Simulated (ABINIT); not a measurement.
# Ta3Ru (Fm-3m) in ABINIT: positron lifetime with LDA-PZ

Aim: the positron lifetime of Ta3Ru with LDA-PZ.

All numbers are computed with ABINIT 10.8.3 (patched build); they aren't measurements. Logs are shortened: lines on timing, memory, paths and dates and some standing lists are left out, and cuts for length are marked. The log counts tension as positive stress, the text compression.

**1. The cell of the first run**

Symmetry: Fm-3m, No. 225, cubic system. The conventional cell has a = 6.260 Å, b = 6.260 Å, c = 6.260 Å, α = 90.00°, β = 90.00°, γ = 90.00°. Around Ta (site symmetry m-3m) lie 8 Ta at 2.71 Å. Ta (site symmetry -43m) has 4 Ta at 2.71 Å and 4 Ru at 2.71 Å as nearest neighbours. Ru (site symmetry m-3m) has 8 Ta at 2.71 Å as nearest neighbours.

The cell comes from a database or a generator and needn't be the stable form of this composition.

**2. Positron lifetime, LDA-PZ (volume scaled by 0.92)**

File run.abi:

```
# Datasets
ndtset 2

# Pseudopotentials
pp_dirpath "./"
pseudos "Ta.LDA_PW-JTH.xml, Ru.LDA_PW-JTH.xml"

# Structure
acell 3*1.0 Angstrom
rprim
     0.0000000000     3.1300695965     3.1300695965
     3.1300695965     0.0000000000     3.1300695965
     3.1300695965     3.1300695965     0.0000000000
ntypat 2
znucl 73 44
natom 4
typat 1 1 1 2
chkprim 0
chksymtnons 0
tolsym 1.0e-6
xred
            1/2            1/2            1/2
            3/4            3/4            3/4
            1/4            1/4            1/4
            0.0            0.0            0.0

# Plane-wave basis
ecut 19.0
pawecutdg 38.0

# Exchange and correlation
ixc 2

# SCF cycle
nstep 80

# Output
iomode 3
prteig 0
prtebands 0
prtwf 0

# Dataset 1: electrons
kptopt1 1
ngkpt1 6 6 6
nshiftk1 1
shiftk1 0.0 0.0 0.0
nband1 33
occopt1 3
tsmear1 0.00499791
tolvrs1 1.0e-10
prtden1 1

# Dataset 2: positron in the electrons' density
positron2 1
ixcpositron2 31
getden2 1
kptopt2 0
nkpt2 1
kpt2 0.0 0.0 0.0
nband2 1
occopt2 2
occ2 1.0
posocc2 1.0
toldfe2 1.0e-7
nline2 10
nnsclo2 2
optforces2 0
optstress2 0
prtden2 0
```

Potentials or basis: JTH PAW LDA v2.0.

Run with:

```
$ abinit run.abi > log 2>&1
```

run.abo:

```text
.Version 10.8.3 of ABINIT
 DATASET    1 : space group Fm -3 m (#225); Bravais cF (face-center cubic)
================================================================================
 Values of the parameters that define the memory need for DATASET  1.
     intxc =       0    ionmov =       0      iscf =      17    lmnmax =      18
     lnmax =       6     mgfft =      36  mpssoang =       3    mqgrid =    3001
     natom =       4  nloc_mem =       2    nspden =       1   nspinor =       1
    nsppol =       1      nsym =      48    n1xccc =       1    ntypat =       2
    occopt =       3   xclevel =       1
       mpw =        1652          nfft =       46656          nkpt =          16
 PAW method is used; the additional fine FFT grid is defined by:
   mgfftf=        48    nfftf =    110592
================================================================================
================================================================================

 DATASET    2 : space group Fm -3 m (#225); Bravais cF (face-center cubic)
================================================================================
 Values of the parameters that define the memory need for DATASET  2.
     intxc =       0    ionmov =       0      iscf =      17    lmnmax =      18
     lnmax =       6     mgfft =      36  mpssoang =       3    mqgrid =    3001
     natom =       4  nloc_mem =       2    nspden =       1   nspinor =       1
    nsppol =       1      nsym =      48    n1xccc =       1    ntypat =       2
    occopt =       2   xclevel =       1
       mpw =         820          nfft =       46656          nkpt =           1
 PAW method is used; the additional fine FFT grid is defined by:
   mgfftf=        48    nfftf =    110592
================================================================================
================================================================================

--------------------------------------------------------------------------------
------------- Echo of variables that govern the present computation ------------
--------------------------------------------------------------------------------
 -outvars: echo values of preprocessed input variables --------
            acell      1.8897261259E+00  1.8897261259E+00  1.8897261259E+00 Bohr
              amu      1.80947900E+02  1.01070000E+02
          chkprim           0
      chksymtnons           0
             ecut      1.90000000E+01 Hartree
           getden1          0
           getden2          1
              ixc           2
      ixcpositron1          1
      ixcpositron2         31
           jdtset        1    2
           kptopt1          1
           kptopt2          0
         kptrlatt        6    0    0      0    6    0      0    0    6
          kptrlen1     5.01902212E+01
          kptrlen2     3.00000000E+01
            natom           4
            nband1         33
            nband2          1
           ndtset           2
            ngfft          36      36      36
          ngfftdg          48      48      48
             nkpt1         16
             nkpt2          1
            nline1          4
            nline2         10
           nnsclo1          0
           nnsclo2          2
            nstep          80
             nsym          48
           ntypat           2
           occopt1          3
           occopt2          2
        optforces1          2
        optforces2          0
        optstress1          1
        optstress2          0
        pawecutdg      3.80000000E+01 Hartree
         positron1          0
         positron2          1
           prtden1          1
           prtden2          0
        prtebands           0
           prteig           0
            prtwf           0
            rprim      0.0000000000E+00  3.1300695965E+00  3.1300695965E+00
                       3.1300695965E+00  0.0000000000E+00  3.1300695965E+00
                       3.1300695965E+00  3.1300695965E+00  0.0000000000E+00
           shiftk1     0.00000000E+00  0.00000000E+00  0.00000000E+00
           shiftk2     5.00000000E-01  5.00000000E-01  5.00000000E-01
          spgroup         225
           toldfe1     0.00000000E+00 Hartree
           toldfe2     1.00000000E-07 Hartree
           tolsym      1.00000000E-06
           tolvrs1     1.00000000E-10
           tolvrs2     0.00000000E+00
           tsmear1     4.99791000E-03 Hartree
           tsmear2     1.00000000E-02 Hartree
            typat      1  1  1  2
           useylm           1
[... 330 lines left out ...]
- [  5.9149743,   0.0000000,   5.9149743, ]
- [  5.9149743,   5.9149743,   0.0000000, ]
lattice_lengths: [   8.36504,    8.36504,    8.36504, ]
lattice_angles: [ 60.000,  60.000,  60.000, ] # degrees, (23, 13, 12)
lattice_volume:   4.1389348E+02
convergence: {deltae: -2.171E-09, res2:  3.780E-09, residm:  9.464E-18, diffor:  0.000E+00, }
etotal    :  -2.73918433E+02
entropy   :   0.00000000E+00
fermie    :  -2.19294603E-01
cartesian_stress_tensor: null
pressure_GPa: null
xred      :
- [  5.0000E-01,   5.0000E-01,   5.0000E-01, Ta]
- [  7.5000E-01,   7.5000E-01,   7.5000E-01, Ta]
- [  2.5000E-01,   2.5000E-01,   2.5000E-01, Ta]
- [  0.0000E+00,   0.0000E+00,   0.0000E+00, Ru]
cartesian_forces: null
force_length_stats: {min: null, max: null, mean: null, }
...

 Integrated electronic density in atomic spheres:
 ------------------------------------------------
 Atom  Sphere_radius  Integrated_density
    1        2.41973          0.08289167
    2        2.41973          0.08561047
    3        2.41973          0.08561047
    4        2.21047          0.07114871

--------------------------------------------------------------------------------
 Results for electron-positron annihilation:

 # Zero-positron density limit of Arponen and Pajanne fitted by Sterne & Kaiser
   + GGA corrections
   Ref.: P.A. Sterne and J.H. Kaiser, Phys. Rev. B 43, 13892 (1991)
         B. Barbiellini, M.J. Puska, T. Torsti and R.M. Nieminen, Phys. Rev. B 51, 7341 (1995)
 # Enhancement factor of Sterne & Kaiser
   Ref.: P.A. Sterne and J.H. Kaiser, Phys. Rev. B 43, 13892 (1991)

 Positron lifetime                         (ps)   =  1.03813447E+02
 Positron lifetime with IPM for core elec. (ps)   =  1.05585842E+02
 Annihilation rate                         (ns-1) =  9.63266349E+00
 Annihilation rate with IPM for core elec. (ns-1) =  9.47096672E+00

 Annihilation rate core/valence decomposition:
   Core    contribution to ann.rate          (ns-1) =  4.73675233E-01
   Valence contribution to ann.rate          (ns-1) =  9.15898826E+00
   Core    contribution to ann.rate with IPM (ns-1) =  2.77256710E-01
   Valence contribution to ann.rate with IPM (ns-1) =  9.19371001E+00

 Annihilation rate PAW decomposition:
   Plane-wave contribution to ann.rate          (ns-1) =  9.95929350E+00
   Plane-wave valence contribution to ann.rate  (ns-1) =  8.93455456E+00
   On-site core contribution to ann.rate        (ns-1) = -5.51063708E-01
   On-site valence contribution to ann.rate     (ns-1) =  2.24433697E-01
   Plane-wave contribution to ann.rate with IPM (ns-1) =  9.66945162E+00
   Plane-wave core contrb. to ann.rate with IPM (ns-1) =  5.74725234E-01

      (*) IPM=Independent particle Model

================================================================================

 ----iterations are completed or convergence reached----

 Mean square residual over all n,k,spin=   94.644E-19; max=  94.644E-19
 reduced coordinates (array xred) for    4 atoms
       0.500000000000      0.500000000000      0.500000000000
       0.750000000000      0.750000000000      0.750000000000
       0.250000000000      0.250000000000      0.250000000000
       0.000000000000      0.000000000000      0.000000000000
 rms dE/dt=  0.0000E+00; max dE/dt=  0.0000E+00; dE/dt below (all hartree)
    1       0.000000000000      0.000000000000      0.000000000000
    2       0.000000000000      0.000000000000      0.000000000000
    3       0.000000000000      0.000000000000      0.000000000000
    4       0.000000000000      0.000000000000      0.000000000000

 cartesian coordinates (angstrom) at end:
    1      3.13006959650000     3.13006959650000     3.13006959650000
    2      4.69510439475000     4.69510439475000     4.69510439475000
    3      1.56503479825000     1.56503479825000     1.56503479825000
    4      0.00000000000000     0.00000000000000     0.00000000000000
 length scales=  1.889726125908  1.889726125908  1.889726125908 bohr
              =  1.000000000000  1.000000000000  1.000000000000 angstroms
 Fermi (or HOMO) energy (hartree) =  -0.21929   Average Vxc (hartree)=  -0.35972
 Eigenvalues (hartree) for nkpt=   1  k points:
 kpt#   1, nband=  1, wtk=  1.00000, kpt=  0.0000  0.0000  0.0000 (reduced coord)
  -0.21929

--- !EnergyTerms
iteration_state     : {dtset: 2, }
comment             : Components of total free energy in Hartree
kinetic             :  8.62191697262804E-02
local_psp           : -4.40711514634557E-01
PAW spherical_terms :  7.38897945847930E-02
positronic          : -2.80602550323477E-01
electronic          : -2.73699147238678E+02
electron_positron_interaction:  6.13382486484519E-02
total_energy        : -2.73918411540353E+02
total_energy_eV     : -7.45369969631013E+03
...

--- !EnergyTermsDC
iteration_state     : {dtset: 2, }
comment             : '"Double-counting" decomposition of free energy'
band_energy         : -2.19294603420700E-01
PAW spherical_terms :  0.00000000000000E+00
electron_positron_dc: -6.13290060737890E-02
positronic          : -2.80623609494524E-01
electronic          : -2.73699147238678E+02
electron_positron_interaction:  6.13382486484519E-02
total_energy_dc     : -2.73918432599524E+02
total_energy_dc_eV  : -7.45370026935937E+03
...

== END DATASET(S) ==============================================================
================================================================================

 -outvars: echo values of variables after computation  --------
            acell      1.8897261259E+00  1.8897261259E+00  1.8897261259E+00 Bohr
           etotal1    -2.7369914724E+02
           etotal2    -2.7391843260E+02
            fcart1     1.3336675127E-31 -4.4455583756E-32 -1.3336675127E-31
                      -4.8901142132E-31  2.2227791878E-31  3.1118908630E-31
                       2.2227791878E-31 -1.3336675127E-31 -4.4455583756E-32
                       1.3336675127E-31 -4.4455583756E-32 -1.3336675127E-31
            fcart2     9.9999999999E+99  9.9999999999E+99  9.9999999999E+99
                       9.9999999999E+99  9.9999999999E+99  9.9999999999E+99
                       9.9999999999E+99  9.9999999999E+99  9.9999999999E+99
                       9.9999999999E+99  9.9999999999E+99  9.9999999999E+99
            rprim      0.0000000000E+00  3.1300695965E+00  3.1300695965E+00
                       3.1300695965E+00  0.0000000000E+00  3.1300695965E+00
                       3.1300695965E+00  3.1300695965E+00  0.0000000000E+00
           strten1    -3.7866676999E-04 -3.7866676999E-04 -3.7866676999E-04
                       0.0000000000E+00  0.0000000000E+00  0.0000000000E+00
           strten2     9.9999999999E+99  9.9999999999E+99  9.9999999999E+99
                       9.9999999999E+99  9.9999999999E+99  9.9999999999E+99
           xangst      3.1300695965E+00  3.1300695965E+00  3.1300695965E+00
                       4.6951043948E+00  4.6951043948E+00  4.6951043948E+00
                       1.5650347982E+00  1.5650347982E+00  1.5650347982E+00
                       0.0000000000E+00  0.0000000000E+00  0.0000000000E+00
             xred      5.0000000000E-01  5.0000000000E-01  5.0000000000E-01
                       7.5000000000E-01  7.5000000000E-01  7.5000000000E-01
                       2.5000000000E-01  2.5000000000E-01  2.5000000000E-01
                       0.0000000000E+00  0.0000000000E+00  0.0000000000E+00
 Calculation completed.
```

Wall time 73 s (1 thread of Arm Neoverse V1, shared host); peak memory 0.13 GiB.

Results:

```yaml
Free_energy: -7447.7332 eV
Pressure: 11.1 GPa
Band_gap_on_the_k_mesh: none (metal or under the smearing width)
Positron_lifetime_core_in_the_independent-particle_model: 106 ps
Positron_lifetime: 104 ps
```

Caveat: the PAW basis is incomplete for the positron.
